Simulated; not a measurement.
**KI: two normal modes frozen in**

Aim: map the energy of KI (Fm-3m, No. 225; 2 atoms in the cell) over two coordinates, and find its wells, ridges and stiffness.

Computed with an electronic-structure code (DFT LDA, scalar-relativistic, plane waves, PAW, unless a step's input says otherwise).

1 further run of the same task is left out (set aside as unsound or not needed).

### 1 The structure to begin with

The structure is cubic, space group Fm-3m (No. 225). Conventional cell: a = 7.049 Å, b = 7.049 Å, c = 7.049 Å, α = 90.00°, β = 90.00°, γ = 90.00°. Around K (site symmetry m-3m) lie 6 I at 3.52 Å. Around I (site symmetry m-3m) lie 6 K at 3.52 Å.

As a file:

```
K I
1.0
     0.00000    3.52455    3.52455
     3.52455    0.00000    3.52455
     3.52455    3.52455    0.00000
K I
1 1
Direct
  0.00000 0.00000 0.00000
  0.50000 0.50000 0.50000
```

Source of the structure: the Crystallography Open Database.

### 2 Probe: one point at the start

The input, input.yaml:

```yaml
crystal:
  lattice:
    - [0.0, 3.52455, 3.52455]
    - [3.52455, 0.0, 3.52455]
    - [3.52455, 3.52455, 0.0]
  atoms:
    - { symbol: K, position: [0.0, 0.0, 0.0] }
    - { symbol: I, position: [0.5, 0.5, 0.5] }
basis:
  ecutwfc: 420
kpoints:
  mp_grid: { grid: [4, 4, 4] }
hamiltonian:
  xc: lda
  pseudopotentials: { kind: paw }
scf:
  occupations: { method: gaussian, width: 0.1 }
output:
  forces: true
  stress: true
  eigenvalues: true
```

The run is started by

```sh
$ dft run input.yaml --threads 1 --pin off --max-ram 2048MiB --backend cpu --events-out ev --progress --plain --runs-dir out
```

Log, cut to the lines that bear on the results:

```text
Warning: RAYON_NUM_THREADS=1 ignored (pool sized by the plan → 1); use --threads N
[...]
Pseudopotentials: kind: paw
Pseudopotential: K, paw, valence charge 9, recommended cutoff 420 eV (normal), K.paw
Pseudopotential: I, paw, valence charge 17, recommended cutoff 420 eV (normal), I.paw
Functional definition: SPW92
[...]
Crystal: 2 atoms, lattice volume = 87.567 Å³
Basis set: ecut = 420 eV, 1687 PW (Γ)
Bands: 17, of which v1, the nominal top of the filled ones, is band 13 counted from 1 (12 counted from 0)
Symmetry: 48 space group operations
Space group: Fm-3m (ITA 225), of the structure as read, at distance tolerance 4.4e-5 Å
k-points: 8 of 64
[...]
SCF converged after 6 iterations
Free energy (F): -8855.059999 eV
[...]
E sigma→0 (E₀):  -8855.059999 eV
Fermi energy:    3.866878 eV
[...]
--- Forces (eV/Å), atoms counted from 1 ---
  atom   1  K     -0.00000000     0.00000000    -0.00000000
  atom   2  I      0.00000000    -0.00000000     0.00000000
[...]
--- Stress (GPa, compression-positive) ---
       -1.241899       0.000000       0.000000
        0.000000      -1.241899      -0.000000
       -0.000000      -0.000000      -1.241899
  P = ⅓ Tr σ = -1.2419 GPa (-12.419 kbar)
--- Band table (eV; the first three rows and the last of 8) ---
  k-point 0: bands = ["-40.6725", "-40.6725", "-40.6696", "-40.6696", "-40.6696", "-26.1207", "-9.8069", "-9.8069", "-9.8069", "-8.5713", "2.0549", "2.0549", "2.0549", "5.6759", "8.3527", "8.3527", "8.3527"]
[...]
```

It took 1.8 s on 1 thread of Arm Neoverse N1, shared host; peak memory 0.29 GiB.

From the probe: pressure -1.2 GPa, largest force 0.00 eV/Å, gap on this mesh 3.62 eV. The gap decides the next run's mesh: 6×6×6 points and a smearing of 0.02 eV.

### 3 Relaxing cell and atoms

input.yaml: that of step 2 with these lines changed.

```diff
@@ -11,3 +11,3 @@
 kpoints:
-  mp_grid: { grid: [4, 4, 4] }
+  mp_grid: { grid: [6, 6, 6] }
 hamiltonian:
@@ -16,3 +16,3 @@
 scf:
-  occupations: { method: gaussian, width: 0.1 }
+  occupations: { method: gaussian, width: 0.02 }
 output:
@@ -21 +21,10 @@
   eigenvalues: true
+  write_density: true
+  write_potential: true
+  elf: true
+  volumetric_format: npy
+relax:
+  adjacent_minimum: "off"
+  f_tol: 0.005
+  max_steps: 80
+  cell: { stress_tol: 0.05 }
```

The run is started by

```sh
$ dft run input.yaml --threads 1 --pin off --max-ram 2048MiB --backend cpu --events-out ev --progress --plain --runs-dir out
```

Log:

```text
Warning: RAYON_NUM_THREADS=1 ignored (pool sized by the plan → 1); use --threads N
Engine: dft, aarch64-unknown-linux-gnu
Pseudopotentials: kind: paw
Pseudopotential: K, paw, valence charge 9, recommended cutoff 420 eV (normal), K.paw
Pseudopotential: I, paw, valence charge 17, recommended cutoff 420 eV (normal), I.paw
Functional definition: SPW92
  exchange = slater_x
  correlation = pw_c
Crystal: 2 atoms, lattice volume = 87.567 Å³
Basis set: ecut = 420 eV, 1687 PW (Γ)
Bands: 17, of which v1, the nominal top of the filled ones, is band 13 counted from 1 (12 counted from 0)
Symmetry: 48 space group operations
Space group: Fm-3m (ITA 225), of the structure as read, at distance tolerance 4.4e-5 Å
k-points: 16 of 216
Non-local potential: K, projectors of the file, l = 0: 3, l = 1: 2, l = 2: 2
Non-local potential: I, projectors of the file, l = 0: 2, l = 1: 2, l = 2: 2, l = 3: 2
PAW form: soft (Blöchl's): semilocal exchange-correlation on the pseudo side does not see the compensation charge
PAW frozen core: K, regenerated for the run's functional, and the local potential with it (the file was generated under x = pbe(κ = 0.804, μ = 0.2195149727645171), c = pbe(β = 0.06672455060314922))
PAW frozen core: I, regenerated for the run's functional, and the local potential with it (the file was generated under x = pbe(κ = 0.804, μ = 0.2195149727645171), c = pbe(β = 0.06672455060314922))
PAW one-centre angular grid: K, 110 points (default); XC on 64 Gauss nodes
PAW one-centre angular grid: I, 590 points (default); XC on 64 Gauss nodes
Initial density: superposition of atomic densities (neutral atoms: chi_scale 0, normalization atom), corrected by the library's trained network
Initial wavefunctions: pseudopotential atomic-orbital guess
Functional: x = slater, c = lda
SCF iter   1: F=—  HF=-8855.064173 eV  |F-HF|=—  |Δ(HF+E_count)|=         —  Δρ=4.33e-3  dr2=7.79e-3  ethr=1.77e-3  ⟨swp⟩=6.9  Hψ=1620  notcnv=0
preconditioner: auto → none  [insulator: Δε(μ)=3.605 eV  Ē_g=13.478 eV  σ=0.020 eV  W_gap=1.00  n_scr=14 (ndim 8)  ℏωp=14.8 eV  f_vac=0.135  D(μ)=0.00/eV (n_scr^D=0)  ε∞_Penn≈2.2]
SCF iter   2: F=—  HF=-8855.061401 eV  |F-HF|=—  |Δ(HF+E_count)|=   2.77e-3  Δρ=2.16e-3  dr2=1.55e-3  ethr=3.00e-5  ⟨swp⟩=2.4  Hψ=593  notcnv=0
SCF iter   3: F=—  HF=-8855.061207 eV  |F-HF|=—  |Δ(HF+E_count)|=   1.94e-4  Δρ=3.54e-4  dr2=1.46e-4  ethr=5.98e-6  ⟨swp⟩=2.2  Hψ=508  notcnv=0
SCF iter   4: F=—  HF=-8855.061131 eV  |F-HF|=—  |Δ(HF+E_count)|=   7.64e-5  Δρ=5.94e-5  dr2=3.95e-6  ethr=5.61e-7  ⟨swp⟩=2.0  Hψ=480  notcnv=0
SCF iter   5: F=—  HF=-8855.061132 eV  |F-HF|=—  |Δ(HF+E_count)|=   1.20e-6  Δρ=1.46e-5  dr2=1.40e-7  ethr=1.52e-8  ⟨swp⟩=2.0  Hψ=319  notcnv=0
SCF iter   6: F=-8855.061132 eV  HF=-8855.061132 eV  |F-HF|=3.73e-10  |Δ(HF+E_count)|=   1.07e-7  Δρ=2.17e-6  dr2=1.01e-9  ethr=3.85e-10  ⟨swp⟩=10.7  Hψ=2038  notcnv=0
SCF 1 converged in 6 iterations: F = -8855.061132 eV  dr2 = 1.01e-9
relax step   1: F+E_penalty+E_count = -8855.06113171 eV  Δ(F+E_penalty+E_count) = +0.000e0 eV  max|allowed force component| = 2.942e-29 eV/Å  Δτ_max = 0.0000 Å  P = -1.250 GPa  Ω = 87.567 Å³  (6 SCF iters, dr2 threshold 1.00e-7 eV, accepted)
Crystal: 2 atoms, lattice volume = 84.047 Å³
Basis set: ecut = 420 eV, 1639 PW (Γ)
Initial density: handed on by an earlier stage of this run
Initial wavefunctions: those handed on with the density
iter 1 solved again at ethr=1.01e-5 eV; its pass at ethr=3.10e-3 eV (dr2=2.62e-3 eV) is discarded
SCF iter   1: F=—  HF=-8855.085685 eV  |F-HF|=—  |Δ(HF+E_count)|=         —  Δρ=1.11e-3  dr2=2.76e-3  ethr=1.01e-5  ⟨swp⟩=2.1  Hψ=1973  notcnv=0
preconditioner: auto → none  [insulator: Δε(μ)=3.677 eV  Ē_g=13.582 eV  σ=0.020 eV  W_gap=1.00  n_scr=14 (ndim 8)  ℏωp=15.2 eV  f_vac=0.103  D(μ)=0.00/eV (n_scr^D=0)  ε∞_Penn≈2.2]
SCF iter   2: F=—  HF=-8855.084458 eV  |F-HF|=—  |Δ(HF+E_count)|=   1.23e-3  Δρ=3.76e-4  dr2=1.28e-4  ethr=1.01e-5  ⟨swp⟩=2.9  Hψ=469  notcnv=0
SCF iter   3: F=—  HF=-8855.084415 eV  |F-HF|=—  |Δ(HF+E_count)|=   4.30e-5  Δρ=1.56e-4  dr2=2.19e-5  ethr=4.93e-7  ⟨swp⟩=2.1  Hψ=480  notcnv=0
SCF iter   4: F=—  HF=-8855.084410 eV  |F-HF|=—  |Δ(HF+E_count)|=   4.20e-6  Δρ=4.27e-5  dr2=2.02e-6  ethr=8.42e-8  ⟨swp⟩=1.2  Hψ=287  notcnv=0
SCF iter   5: F=-8855.084410 eV  HF=-8855.084410 eV  |F-HF|=2.04e-8  |Δ(HF+E_count)|=   5.25e-7  Δρ=7.88e-6  dr2=4.95e-8  ethr=7.69e-10  ⟨swp⟩=11.2  Hψ=2097  notcnv=0
SCF 2 converged in 5 iterations: F = -8855.084410 eV  dr2 = 4.95e-8
  Residual-converged pass: ⟨swp⟩=1.0  Hψ=336  notcnv=0  max |occ|·‖R‖ = 7.0e-9 eV (tolerance 1.0e-8 eV)  dr2=4.95e-8  dr2_onsite=5.97e-9  max |Δocc| = 0.0e0
relax step   2: F+E_penalty+E_count = -8855.08440992 eV  Δ(F+E_penalty+E_count) = -2.328e-2 eV  max|allowed force component| = 1.719e-29 eV/Å  Δτ_max = 0.0000 Å  P = -0.818 GPa  Ω = 84.047 Å³  energy of the carried Pulay correction = +3.484e-4 eV  (5 SCF iters, dr2 threshold 2.00e-7 eV, accepted)
Crystal: 2 atoms, lattice volume = 78.110 Å³
Basis set: ecut = 420 eV, 1471 PW (Γ)
iter 1 solved again at ethr=2.79e-5 eV; its pass at ethr=3.10e-3 eV (dr2=7.25e-3 eV) is discarded
SCF iter   1: F=—  HF=-8855.100787 eV  |F-HF|=—  |Δ(HF+E_count)|=         —  Δρ=1.97e-3  dr2=7.62e-3  ethr=2.79e-5  ⟨swp⟩=2.0  Hψ=2020  notcnv=0
preconditioner: auto → none  [insulator: Δε(μ)=3.841 eV  Ē_g=13.715 eV  σ=0.020 eV  W_gap=1.00  n_scr=14 (ndim 8)  ℏωp=15.7 eV  f_vac=0.069  D(μ)=0.00/eV (n_scr^D=0)  ε∞_Penn≈2.3]
SCF iter   2: F=—  HF=-8855.097367 eV  |F-HF|=—  |Δ(HF+E_count)|=   3.42e-3  Δρ=6.51e-4  dr2=3.36e-4  ethr=2.79e-5  ⟨swp⟩=3.2  Hψ=496  notcnv=0
SCF iter   3: F=—  HF=-8855.097266 eV  |F-HF|=—  |Δ(HF+E_count)|=   1.02e-4  Δρ=2.80e-4  dr2=5.94e-5  ethr=1.29e-6  ⟨swp⟩=2.3  Hψ=470  notcnv=0
SCF iter   4: F=—  HF=-8855.097252 eV  |F-HF|=—  |Δ(HF+E_count)|=   1.34e-5  Δρ=7.35e-5  dr2=5.37e-6  ethr=2.28e-7  ⟨swp⟩=1.1  Hψ=280  notcnv=0
SCF iter   5: F=-8855.097251 eV  HF=-8855.097251 eV  |F-HF|=3.77e-8  |Δ(HF+E_count)|=   1.39e-6  Δρ=1.30e-5  dr2=1.22e-7  ethr=7.69e-10  ⟨swp⟩=9.4  Hψ=2211  notcnv=0
SCF 3 converged in 5 iterations: F = -8855.097251 eV  dr2 = 1.22e-7
relax step   3: F+E_penalty+E_count = -8855.09725096 eV  Δ(F+E_penalty+E_count) = -1.284e-2 eV  max|allowed force component| = 6.804e-29 eV/Å  Δτ_max = 0.0000 Å  P = +0.237 GPa  Ω = 78.110 Å³  energy of the carried Pulay correction = +9.696e-4 eV  (5 SCF iters, dr2 threshold 2.00e-7 eV, accepted)
Crystal: 2 atoms, lattice volume = 79.369 Å³
iter 1 solved again at ethr=1.33e-6 eV; its pass at ethr=3.10e-3 eV (dr2=3.45e-4 eV) is discarded
SCF iter   1: F=—  HF=-8855.098093 eV  |F-HF|=—  |Δ(HF+E_count)|=         —  Δρ=4.32e-4  dr2=3.72e-4  ethr=1.33e-6  ⟨swp⟩=1.9  Hψ=1999  notcnv=0
preconditioner: auto → none  [insulator: Δε(μ)=3.879 eV  Ē_g=13.669 eV  σ=0.020 eV  W_gap=1.00  n_scr=14 (ndim 8)  ℏωp=15.6 eV  f_vac=0.085  D(μ)=0.00/eV (n_scr^D=0)  ε∞_Penn≈2.3]
SCF iter   2: F=—  HF=-8855.097927 eV  |F-HF|=—  |Δ(HF+E_count)|=   1.66e-4  Δρ=1.40e-4  dr2=1.61e-5  ethr=1.33e-6  ⟨swp⟩=2.0  Hψ=449  notcnv=0
SCF iter   3: F=—  HF=-8855.097922 eV  |F-HF|=—  |Δ(HF+E_count)|=   5.53e-6  Δρ=5.98e-5  dr2=2.83e-6  ethr=6.21e-8  ⟨swp⟩=2.2  Hψ=468  notcnv=0
SCF iter   4: F=—  HF=-8855.097921 eV  |F-HF|=—  |Δ(HF+E_count)|=   5.42e-7  Δρ=1.54e-5  dr2=2.50e-7  ethr=1.09e-8  ⟨swp⟩=1.2  Hψ=289  notcnv=0
SCF iter   5: F=-8855.097921 eV  HF=-8855.097921 eV  |F-HF|=2.29e-9  |Δ(HF+E_count)|=   6.38e-8  Δρ=2.81e-6  dr2=6.15e-9  ethr=5.39e-10  ⟨swp⟩=9.9  Hψ=1985  notcnv=0
SCF 4 converged in 5 iterations: F = -8855.097921 eV  dr2 = 6.15e-9
relax step   4: F+E_penalty+E_count = -8855.09792101 eV  Δ(F+E_penalty+E_count) = -6.700e-4 eV  max|allowed force component| = 1.716e-29 eV/Å  Δτ_max = 0.0000 Å  P = -0.028 GPa  Ω = 79.369 Å³  energy of the carried Pulay correction = +8.342e-4 eV  (5 SCF iters, dr2 threshold 1.40e-7 eV, accepted)
Initial wavefunctions: pseudopotential atomic-orbital guess (no wavefunctions were taken with the density)
iter 1 solved again at ethr=7.04e-7 eV; its pass at ethr=3.10e-3 eV (dr2=1.83e-4 eV) is discarded
SCF iter   1: F=—  HF=-8855.097132 eV  |F-HF|=—  |Δ(HF+E_count)|=         —  Δρ=7.24e-5  dr2=6.06e-7  ethr=7.04e-7  ⟨swp⟩=3.0  Hψ=2331  notcnv=0
preconditioner: auto → none  [insulator: Δε(μ)=3.864 eV  Ē_g=13.672 eV  σ=0.020 eV  W_gap=1.00  n_scr=14 (ndim 8)  ℏωp=15.6 eV  f_vac=0.081  D(μ)=0.00/eV (n_scr^D=0)  ε∞_Penn≈2.3]
SCF iter   2: F=—  HF=-8855.097131 eV  |F-HF|=—  |Δ(HF+E_count)|=   6.13e-7  Δρ=3.34e-5  dr2=1.33e-7  ethr=2.33e-9  ⟨swp⟩=2.1  Hψ=470  notcnv=0
SCF iter   3: F=—  HF=-8855.097131 eV  |F-HF|=—  |Δ(HF+E_count)|=   2.49e-8  Δρ=5.04e-6  dr2=1.35e-8  ethr=5.13e-10  ⟨swp⟩=2.8  Hψ=442  notcnv=0
SCF iter   4: F=—  HF=-8855.097131 eV  |F-HF|=—  |Δ(HF+E_count)|=   3.76e-9  Δρ=1.56e-6  dr2=4.23e-10  ethr=5.20e-11  ⟨swp⟩=2.2  Hψ=471  notcnv=0
SCF iter   5: F=-8855.097131 eV  HF=-8855.097131 eV  |F-HF|=0.00e0  |Δ(HF+E_count)|=  1.18e-10  Δρ=1.10e-7  dr2=4.75e-12  ethr=1.00e-12  ⟨swp⟩=5.3  Hψ=1516  notcnv=0
SCF 5 converged in 5 iterations: F = -8855.097131 eV  dr2 = 4.75e-12
relax step   5: F+E_penalty+E_count = -8855.09713111 eV  Δ(F+E_penalty+E_count) = +7.899e-4 eV  max|allowed force component| = 7.856e-30 eV/Å  Δτ_max = 0.0000 Å  P = -0.031 GPa  Ω = 79.369 Å³  stress off target by 3.05e-2 GPa  SCF on the basis re-selected at this cell (its energy is not comparable with the rows above)  (5 SCF iters)
basis re-selected at this cell: Δ(F+E_penalty+E_count) = +7.899e-4 eV, ΔP = -0.003 GPa vs the last step (what re-selecting the basis moved, of the pressure what is left beyond the Pulay correction that the steps carried, after the strain that the cell walked since its last selection, with what the two solves' SCF thresholds leave and, on support functions, any second-order correction that the steps lacked; it is no measure of the basis error at this ecutwfc). This SCF's stress stands 3.05e-2 GPa from its target on what of the cell is left free (relax.cell.stress_tol is 5.00e-2 GPa) and its largest allowed force component is 7.86e-30 eV/Å (relax.f_tol is 5.00e-3 eV/Å): within both
SCF converged after 5 iterations
Free energy (F): -8855.097131 eV
Harris-Foulkes:  -8855.097131 eV  (|F-HF|=0.00e0)
Internal energy: -8855.097131 eV  (E = F + TS)
E sigma→0 (E₀):  -8855.097131 eV
Fermi energy:    4.815299 eV
--- Per-component energies (eV) ---
  E_band       = -505.211382
  E_kinetic    = 444.299295
  E_local      = -2713.189827  (includes V_loc(G=0)·N_el)
  E_nonlocal   = -69.614167
  E_hartree    = 1288.866504
  E_xc         = -260.707595
  E_vxc        = -292.781699  (∫ρ·V_xc dr)
  E_paw        = -5403.469990  (= ΣΔE_a)
  E_vpaw       = -451.658183  (= ΣTr[D̂ρ^β])
  E_aug_tail   = 0.000068  (compensation charges beyond the density's cutoff)
  E_ewald      = -2142.320134
  E_core_change = 1.038715  (= ΣΔE_core)
  E_smearing   = -0.000000  (= −TS)
  E_closure    = -0.000000  (closes the sum)
  Σ components = -8855.097131   (vs F -8855.097131, Δ=0.00e0)
--- Forces (eV/Å), atoms counted from 1 ---
  atom   1  K     -0.00000000    -0.00000000     0.00000000
  atom   2  I      0.00000000    -0.00000000     0.00000000
  max |Σ_I F_I| component: 1.58e-29 eV/Å
--- Stress (GPa, compression-positive) ---
       -0.030544      -0.000000      -0.000000
       -0.000000      -0.030544      -0.000000
       -0.000000      -0.000000      -0.030544
  P = ⅓ Tr σ = -0.0305 GPa (-0.305 kbar)
--- Band table (eV; the first three rows and the last of 16) ---
  k-point 0: bands = ["-39.9226", "-39.9226", "-39.9187", "-39.9187", "-39.9187", "-25.1462", "-8.8482", "-8.8482", "-8.8482", "-7.9081", "2.8832", "2.8832", "2.8832", "6.7473", "9.1221", "9.1221", "9.1221"]
  k-point 1: bands = ["-39.9226", "-39.9226", "-39.9187", "-39.9187", "-39.9187", "-25.1452", "-8.9481", "-8.8490", "-8.8490", "-7.7644", "2.3454", "2.7584", "2.7584", "7.4507", "9.0698", "9.4466", "9.4466"]
  k-point 2: bands = ["-39.9226", "-39.9226", "-39.9187", "-39.9187", "-39.9187", "-25.1431", "-9.0975", "-8.8505", "-8.8505", "-7.5235", "1.5575", "2.5323", "2.5323", "8.1052", "9.9379", "10.2520", "10.2520"]
  k-point 15: bands = ["-39.9226", "-39.9226", "-39.9187", "-39.9187", "-39.9187", "-25.1407", "-8.9437", "-8.9152", "-8.8914", "-7.6169", "1.8227", "2.1922", "2.1927", "8.2436", "9.3111", "10.2400", "11.3302"]
--- Relaxed structure (4 steps of the walk, 4 accepted, 1 SCFs on fresh bases) ---
  F+E_penalty+E_count = -8855.09713111 eV   max|allowed force component| = 7.856e-30 eV/Å   (the final SCF, on the basis selected at the relaxed cell)
  cell:  # Å, volume = 79.3686 Å³
    - [4.038082336069755e-33, 3.4109309834907955, 3.4109309834907955]
    - [3.4109309834907955, -1.5286116098686768e-33, 3.4109309834907955]
    - [3.4109309834907955, 3.4109309834907955, 4.904295581662004e-33]
  atoms:
    - { symbol: K, position: [-2.846004489517301e-36, -7.968812574037004e-36, -1.1384017971843768e-36] }
    - { symbol: I, position: [0.5, 0.5, 0.5] }
```

Run time: 16 s. Hardware: 1 thread of Arm Neoverse N1, shared host; peak memory 0.32 GiB.

Step by step:

| step | energy from step 1 (eV/cell) | largest force component (eV/Å) | pressure (GPa) | volume (Å³) |
| --- | --- | --- | --- | --- |
| 1 | 0.0000 | 0.0000 | -1.25 | 87.57 |
| 2 | -0.0233 | 0.0000 | -0.82 | 84.05 |
| 3 | -0.0361 | 0.0000 | 0.24 | 78.11 |
| 4 | -0.0368 | 0.0000 | -0.03 | 79.37 |
| 5 | -0.0360 | 0.0000 | -0.03 | 79.37 |

Step 1 is the start. Step 5 repeats the geometry before it on a plane-wave basis chosen anew for that cell, so its energy need not be comparable with the rows above.

Lengths and angles in the start's conventional setting:

|  | before | after | change |
| --- | --- | --- | --- |
| a (Å) | 7.049 | 6.822 | -3.2 % |
| b (Å) | 7.049 | 6.822 | -3.2 % |
| c (Å) | 7.049 | 6.822 | -3.2 % |
| volume (Å³/atom) | 43.78 | 39.68 | -9.4 % |
| shortest distance (Å) | 3.525 | 3.411 | -3.2 % |
| space group (0.01 Å) | Fm-3m | Fm-3m | same |

The run keeps the 48 symmetry operations of the start, so it could not have lowered the symmetry.

Axes a, b and c in the maps are those of this run's conventional cell (a, b, c = 6.822, 6.822, 6.822 Å).

Density in a lattice plane of the grid's cell (edges 6.82 and 6.82 Å, at 0.000 of the third edge), which holds K and I.

Values in e/Å³, 12 rows by 12 columns:
```
 2.70  1.13  0.11  0.08  0.32  1.15  4.74  1.16  0.32  0.08  0.11  1.13
 0.22  0.11  0.03  0.04  0.12  0.32  0.48  0.32  0.12  0.04  0.03  0.11
 0.10  0.08  0.04  0.03  0.04  0.08  0.10  0.08  0.04  0.02  0.04  0.08
 0.48  0.32  0.12  0.04  0.03  0.11  0.22  0.11  0.03  0.04  0.12  0.32
 4.74  1.15  0.32  0.08  0.11  1.13  2.70  1.13  0.11  0.08  0.32  1.16
18.03  4.74  0.48  0.10  0.22  2.70  4.18  2.70  0.22  0.10  0.48  4.74
 4.74  1.16  0.32  0.08  0.11  1.13  2.70  1.13  0.11  0.08  0.32  1.15
 0.48  0.32  0.12  0.04  0.03  0.11  0.22  0.11  0.03  0.04  0.12  0.32
 0.10  0.08  0.04  0.02  0.04  0.08  0.10  0.08  0.04  0.03  0.04  0.08
 0.22  0.11  0.03  0.04  0.12  0.32  0.48  0.32  0.12  0.04  0.03  0.11
 2.70  1.13  0.11  0.08  0.32  1.16  4.74  1.15  0.32  0.08  0.11  1.13
 4.18  2.70  0.22  0.10  0.48  4.74 18.03  4.74  0.48  0.10  0.22  2.70
```
Columns run along the first of these edges and rows up along the second, over one cell in 12 and 12 even steps from the bottom left corner. Atoms in the plane (fractional): K at (0.00, 0.00), K at (0.50, 0.50), I at (0.00, 0.50), I at (0.50, 1.00).

ELF in the same plane.

Ten even steps from '0' (0.02) to '9' (0.88):
```
899820278753235787202899
999510278876567887201599
654100158887778885100145
000000025788888752000000
222210001222222210001222
888752000000000000025788
778885100145654100158887
567887201599999510278876
235787202899899820278753
724788203998589930288742
235787202899899820278753
567887201599999510278876
778885100145654100158887
888752000000000000025788
222210001222222210001222
000000025788888752000000
654100158887778885100145
999510278876567887201599
899820278753235787202899
589930288742724788203998
```
Columns run along the first of these edges and rows up along the second, over one cell in 24 and 20 even steps from the bottom left corner. Atoms in the plane (fractional): K at (0.00, 0.00), K at (0.50, 0.50), I at (0.00, 0.50), I at (0.50, 1.00).

Both are smooth fields of the valence electrons: close to the nuclei they are not physical.

The highest ELF values outside the cores: 0.78 beside I, off the lines to its neighbours, 1.3 Å from I.

### 4 Second relaxation

input.yaml: that of step 3 with these lines changed.

```diff
@@ -2,5 +2,5 @@
   lattice:
-    - [0.0, 3.52455, 3.52455]
-    - [3.52455, 0.0, 3.52455]
-    - [3.52455, 3.52455, 0.0]
+    - [0.0, 3.4109309835, 3.4109309835]
+    - [3.4109309835, 0.0, 3.4109309835]
+    - [3.4109309835, 3.4109309835, 0.0]
   atoms:
@@ -21,6 +21,2 @@
   eigenvalues: true
-  write_density: true
-  write_potential: true
-  elf: true
-  volumetric_format: npy
 relax:
```

The run is started by

```sh
$ dft run input.yaml --threads 1 --pin off --max-ram 2048MiB --backend cpu --events-out ev --progress --plain --runs-dir out
```

Log, cut to the lines that bear on the results:

```text
Warning: RAYON_NUM_THREADS=1 ignored (pool sized by the plan → 1); use --threads N
[...]
Pseudopotentials: kind: paw
Pseudopotential: K, paw, valence charge 9, recommended cutoff 420 eV (normal), K.paw
Pseudopotential: I, paw, valence charge 17, recommended cutoff 420 eV (normal), I.paw
Functional definition: SPW92
[...]
Crystal: 2 atoms, lattice volume = 79.369 Å³
Basis set: ecut = 420 eV, 1471 PW (Γ)
[...]
--- Relaxed structure (1 steps of the walk, 1 accepted, 1 SCFs on fresh bases) ---
  F+E_penalty+E_count = -8855.09713111 eV   max|allowed force component| = 4.766e-29 eV/Å   (the final SCF, on the basis selected at the relaxed cell)
  cell:  # Å, volume = 79.3686 Å³
    - [0.0, 3.4109309835, 3.4109309835]
    - [3.4109309835, 0.0, 3.4109309835]
    - [3.4109309835, 3.4109309835, 0.0]
  atoms:
    - { symbol: K, position: [0.0, 0.0, 0.0] }
    - { symbol: I, position: [0.5, 0.5, 0.5] }
```

Wall time 6 s (1 thread of Arm Neoverse N1, shared host); peak memory 0.31 GiB.

The steps of the relaxation:

```csv
step,energy from step 1 (eV/cell),largest force component (eV/Å),pressure (GPa),volume (Å³)
1,0.0000,0.0000,-0.03,79.37
2,0.0000,0.0000,-0.03,79.37
```

Step 1 is the start. Step 2 repeats the geometry before it on a plane-wave basis chosen anew for that cell, so its energy need not be comparable with the rows above.

Lengths and angles in the start's conventional setting:

|  | before | after | change |
| --- | --- | --- | --- |
| a (Å) | 6.822 | 6.822 | 0.0 % |
| b (Å) | 6.822 | 6.822 | 0.0 % |
| c (Å) | 6.822 | 6.822 | 0.0 % |
| volume (Å³/atom) | 39.68 | 39.68 | 0.0 % |
| shortest distance (Å) | 3.411 | 3.411 | 0.0 % |
| space group (0.01 Å) | Fm-3m | Fm-3m | same |

Forces and stress were held to the start's 48 operations: a distortion of lower symmetry was not tested.

[end of part 1 of 3]
